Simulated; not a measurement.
# C2H7BO: reading failed and doubtful runs

Aim: try 3 inputs for C2H7BO as typed, read how each ends, and find what has to change.

Program: an electronic-structure code, Gaussian basis. Level of theory: the settings change from run to run. These are calculated values, not measurements.

## 1. The molecule

An earlier PBE0-D4 in a triple-zeta def2 set relaxation fixed the geometry.

SMILES `CBCO`, 11 atoms, charge 0, spin multiplicity 1.

Atoms are counted from 1 here; the program's logs count them from 0.

Bond lengths: C1–B2 1.556 Å, C1–H5 1.097 Å, C1–H6 1.092 Å, C1–H7 1.097 Å, B2–C3 1.553 Å, B2–H8 1.207 Å, C3–O4 1.414 Å, C3–H9 1.104 Å, C3–H10 1.104 Å, O4–H11 0.959 Å. Angles: B2–C1–H5 109.8°, B2–C1–H6 115.2°, B2–C1–H7 109.6°, H5–C1–H6 108.6°, H5–C1–H7 104.6°, H6–C1–H7 108.5°, C1–B2–C3 122.1°, C1–B2–H8 119.1°, C3–B2–H8 118.8°, B2–C3–O4 118.7°, B2–C3–H9 107.4°, B2–C3–H10 107.4°, O4–C3–H9 109.3°, O4–C3–H10 109.3°, H9–C3–H10 103.6°, C3–O4–H11 107.8°.

## 2. Try 1

The input, in.yaml:

```yaml
crystal:
  periodic: [false, false, false]
  atoms:
    - {symbol: C, position_ang: [-0.515054, 1.495398, 0.243096]}
    - {symbol: B, position_ang: [-0.207254, 0.127332, -0.430354]}
    - {symbol: C, position_ang: [0.530879, -1.014406, 0.320361]}
    - {symbol: O, position_ang: [0.775758, -2.228291, -0.362775]}
    - {symbol: H, position_ang: [-1.593199, 1.693086, 0.205680]}
    - {symbol: H, position_ang: [-0.179505, 1.589913, 1.278047]}
    - {symbol: H, position_ang: [-0.064680, 2.304651, -0.344730]}
    - {symbol: H, position_ang: [-0.550994, -0.054941, -1.573278]}
    - {symbol: H, position_ang: [-0.037293, -1.223058, 1.244120]}
    - {symbol: H, position_ang: [1.486914, -0.603462, 0.690103]}
    - {symbol: H, position_ang: [0.419827, -2.143123, -1.249673]}
basis:
  gaussian: {orbitals: "6-31G*", final_grid: {core_spheres: 5, valence_spheres: 4, degree: 11}}
magnetization: {spin_polarized: true, initial_magnetization: 3}
hamiltonian: {xc: {name: B3LYP5}}
```

On the command line:

```
$ dft run in.yaml --threads 2 --pin off --events-out ev --progress --plain --max-ram 4352MiB
```

Log:

```text
Error: a molecule whose nuclei and cores have a total charge of 32 cannot have a net charge of 0 together with 3 unpaired electrons
```

Wall time 0.05 s (2 threads of Arm Neoverse V2, shared host).

Diagnosis: Refused before any calculation. The number of unpaired electrons doesn't fit the electron count. Fix: make charge and initial_magnetization agree: an even electron count takes an even number of unpaired electrons.

## 3. Try 2

The input, in.yaml:

```yaml
crystal:
  periodic: [false, false, false]
  atoms:
    - {symbol: C, position_ang: [-0.515054, 1.495398, 0.243096]}
    - {symbol: B, position_ang: [-0.207254, 0.127332, -0.430354]}
    - {symbol: C, position_ang: [0.530879, -1.014406, 0.320361]}
    - {symbol: O, position_ang: [0.775758, -2.228291, -0.362775]}
    - {symbol: H, position_ang: [-1.593199, 1.693086, 0.205680]}
    - {symbol: H, position_ang: [-0.179505, 1.589913, 1.278047]}
    - {symbol: H, position_ang: [-0.064680, 2.304651, -0.344730]}
    - {symbol: H, position_ang: [-0.550994, -0.054941, -1.573278]}
    - {symbol: H, position_ang: [-0.037293, -1.223058, 1.244120]}
    - {symbol: H, position_ang: [1.486914, -0.603462, 0.690103]}
    - {symbol: H, position_ang: [0.419827, -2.143123, -1.249673]}
basis:
  gaussian: {orbitals: 6-31G, final_grid: {core_spheres: 5, valence_spheres: 4, degree: 11}, nuclear_model: gaussian}
total_charge: 1
magnetization: {spin_polarized: true, initial_magnetization: 2}
hamiltonian: {xc: {name: PBE0-DH}}
```

Launched as before.

Log:

```text
Error: a molecule whose nuclei and cores have a total charge of 32 cannot have a net charge of 1 together with 2 unpaired electrons
```

Wall time 0.05 s (2 threads of Arm Neoverse V2, shared host).

Diagnosis: Refused before any calculation. The number of unpaired electrons doesn't fit the electron count. Cure: make charge and initial_magnetization agree: an even electron count takes an even number of unpaired electrons.

## 4. Try 3

The input, in.yaml:

```yaml
crystal:
  periodic: [false, false, false]
  atoms:
    - {symbol: C, position_ang: [-0.637471, 1.593782, 0.145423]}
    - {symbol: B, position_ang: [0.055716, 0.599212, -0.513310]}
    - {symbol: C, position_ang: [0.716949, -1.023914, 0.437879]}
    - {symbol: O, position_ang: [0.770742, -2.280347, -0.251050]}
    - {symbol: H, position_ang: [-1.545327, 1.448353, 0.227534]}
    - {symbol: H, position_ang: [-0.165201, 1.610281, 0.983032]}
    - {symbol: H, position_ang: [0.028984, 2.379027, -0.303299]}
    - {symbol: H, position_ang: [-0.490469, -0.073186, -1.749420]}
    - {symbol: H, position_ang: [0.059907, -1.292360, 1.169457]}
    - {symbol: H, position_ang: [1.306006, -0.482177, 0.644406]}
    - {symbol: H, position_ang: [0.410159, -2.141876, -1.511406]}
basis:
  gaussian: {orbitals: x2c-TZVPPall, fitting: {mean_field: cc-pVTZ-jkfit}}
hamiltonian: {xc: {name: PBE}, dispersion: d3bjatm}
relax: {f_tol: 0.001, max_steps: 2}
```

The command is unchanged.

Log:

```text
Functional definition: PBE
  name "PBE"
  cite "Perdew, Burke & Ernzerhof, Phys. Rev. Lett. 77, 3865 (1996) doi:10.1103/PhysRevLett.77.3865"
  parent pbe
  parameter kappa = 0.804
  parameter beta = 0.06672455060314922
  exchange = pbe_x(kappa = kappa, mu = beta*pi^2/3)
  correlation = pbe_c(beta = beta)
526 factors; integrals over basis functions are off by at most 7.4e-1 eV
mean field evaluation 1: about -4880.2971 eV, gradient 9.4e1 eV
mean field evaluation 2: about -4790.1889 eV, gradient 1.8e2 eV
mean field evaluation 4: about -4898.9654 eV, gradient 1.8e1 eV
mean field evaluation 8: about -4899.9857 eV, gradient 3.5e-1 eV
mean field evaluation 16: about -4899.9891 eV, gradient 1.3e-4 eV
mean field -4899.98910059 eV, -180.0712781147 hartree, gradient 4.5e-5 eV, S^2 0.000000; 0 other end points of the search recorded, 0 dependent functions left out
the calculation of the forces begins
reference -4899.98914368 eV, -180.0712796983 hartree; 16, 16 occupied and 206, 206 virtual orbitals, 526 factors
relax step   1: F+E_penalty+E_count = -4900.19124000 eV  Δ(F+E_penalty+E_count) = +0.000e0 eV  max|allowed force component| = 1.641e1 eV/Å  Δτ_max = 0.0000 Å  (29 SCF iters, accepted)
these checks for a lower state are left out or cut short: starts, cluster_reference, orbital_swaps, neighbouring_geometries, increment
526 factors; integrals over basis functions are off by at most 7.2e-1 eV
mean field -4906.08723562 eV, -180.2953804437 hartree, gradient 2.4e-5 eV, S^2 0.000000; 0 other end points of the search recorded, 0 dependent functions left out
the calculation of the forces begins
reference -4906.08727794 eV, -180.2953819989 hartree; 16, 16 occupied and 206, 206 virtual orbitals, 526 factors
relax step   2: F+E_penalty+E_count = -4906.25658866 eV  Δ(F+E_penalty+E_count) = -6.065e0 eV  max|allowed force component| = 6.633e0 eV/Å  Δτ_max = 0.1915 Å  (34 SCF iters, accepted)
Error: geometry relaxation did not converge after 2 steps: max|allowed force component| = 6.63e0 eV/Å (threshold 1.0e-3). Raise `relax.max_steps` over both its present limit and 2, loosen `relax.f_tol`, or start from a geometry closer to equilibrium. Where this run's directory can be resumed (`checkpoint.write`), a resume goes on for up to `relax.max_steps` more
```

Run time: 4.9 s. Hardware: 2 threads of Arm Neoverse V2, shared host; peak memory 0.26 GiB.

**Diagnosis.** The run did not converge. The relaxation is allowed too few steps for its threshold. The start was also shaken off the relaxed geometry, so there is far to go. Its coordinates are also moved off the relaxed structure. Cure: raise relax.max_steps.

## 5. How the tries ended

```
try             level          ended                                                            cause    time
  1     B3LYP5/6-31G*        refused  the number of unpaired electrons doesn't fit the electron count  0.05 s
  2     PBE0-DH/6-31G        refused  the number of unpaired electrons doesn't fit the electron count  0.05 s
  3  PBE/x2c-TZVPPall  not converged        the relaxation is allowed too few steps for its threshold   4.9 s
```

2 refused, 1 not converged. A refusal costs next to no computing time.
